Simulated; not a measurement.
Crystal: CoMo.

```xyz
2
Lattice="2.6949 0.0000 0.0000 -1.3475 2.3339 0.0000 0.0000 0.0000 4.1836" Properties=species:S:1:pos:R:3 pbc="T T T"
Mo    0.0000    1.5559    0.0000
Co    1.3475    0.7780    2.0918
```

The cell comes from a database or a generator and needn't be the stable form of this composition.

```yaml
Program: an electronic-structure code
Task: relaxation of cell and atoms
Functional: PBEsol
Potentials_or_basis: all-electron LAPW, scalar-relativistic
Basis_error_allowed: 0.001 eV/atom
k_mesh: 11 × 11 × 7
Occupations: fermi-dirac, width 0.05 eV
Spin: collinear spin, ferromagnetic start
Starting_moments: "[1.0, 2.0] μB"
```

At the start: volume 13.16 Å³/atom.

Problem. How do energy, volume and symmetry change on relaxing?

Solution. Over 5 steps the energy falls by 8.6 meV/atom and the volume is 12.79 Å³/atom (-2.8 %); space group P-6m2 (No. 187, to 0.05 Å); moment 0.46 μB per cell.

Step by step:
```csv
step,energy change (eV),largest force (eV/Å),volume (Å³)
1,0.0000,0.0000,26.31
2,-0.0141,0.0000,25.28
3,-0.0171,0.0000,25.59
4,-0.0171,0.0000,25.57
5,-0.0171,0.0000,25.57
```

Final structure:
```
Mo Co
1.0
     2.66343    0.00000    0.00000
    -1.33171    2.30660    0.00000
     0.00000    0.00000    4.16263
Mo Co
1 1
Direct
  0.33333 0.66667 0.00000
  0.66667 0.33333 0.50000
```

Timing: the PBEsol cell relaxation behind this (2 atoms in its input) took 5 min (wall time) on 2 threads of Intel Xeon at 2.5 GHz (Skylake/Cascade Lake), with a peak memory of 0.58 GiB. Launch command: `dft run input.yaml --threads 2 --pin off --max-ram 6144MiB --backend cpu --events-out ev --progress --plain --runs-dir out`. The host was shared with other jobs. The program was a development build.
